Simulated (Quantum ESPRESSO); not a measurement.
## TeAs in Quantum ESPRESSO: the effect of target pressure

TeAs:

```
Te As
1.0
     0.00000    2.96767    2.96767
     2.96767    0.00000    2.96767
     2.96767    2.96767    0.00000
Te As
1 1
Cartesian
  2.9677 2.9677 2.9677
  0.0000 0.0000 0.0000
```

The cell comes from a database or a generator and needn't be the stable form of this composition.

Alike in all runs:

* Program: Quantum ESPRESSO 7.5
* Task: relaxation of cell and atoms
* Functional: PBEsol
* Potentials or basis: GBRV 1.5 PBEsol
* Cutoff: 707 eV
* Density cutoff: 5633 eV
* k mesh: 8 × 8 × 8
* Occupations: fermi-dirac, width 0.05 eV
* Spin: no spin polarisation

Each run relaxes the cell or the atoms first.

Task: One run gave: relaxed volume 19.59 Å³/atom. Which target pressure did it use?
A. 2 GPa
B. 30 GPa
C. 0 GPa
D. 10 GPa
E. 5 GPa

Result: B.

```tsv
target pressure	relaxed volume (Å³/atom)
0 GPa	25.05
2 GPa	24.41
5 GPa	23.57
10 GPa	22.46
20 GPa	20.81
30 GPa	19.59
```

Timing: 6 timed runs behind this (PBEsol cell relaxation; inputs of 2 atoms) took 75 s to 1.8 min of wall time each (median 99 s), on 2 MPI ranks of Intel Xeon Platinum 8375C (Ice Lake). Launch command: `OMP_NUM_THREADS=1 mpirun -n 2 pw.x -nk 2 -in pw.in > pw.out`. The hosts were shared, so the times are rough.
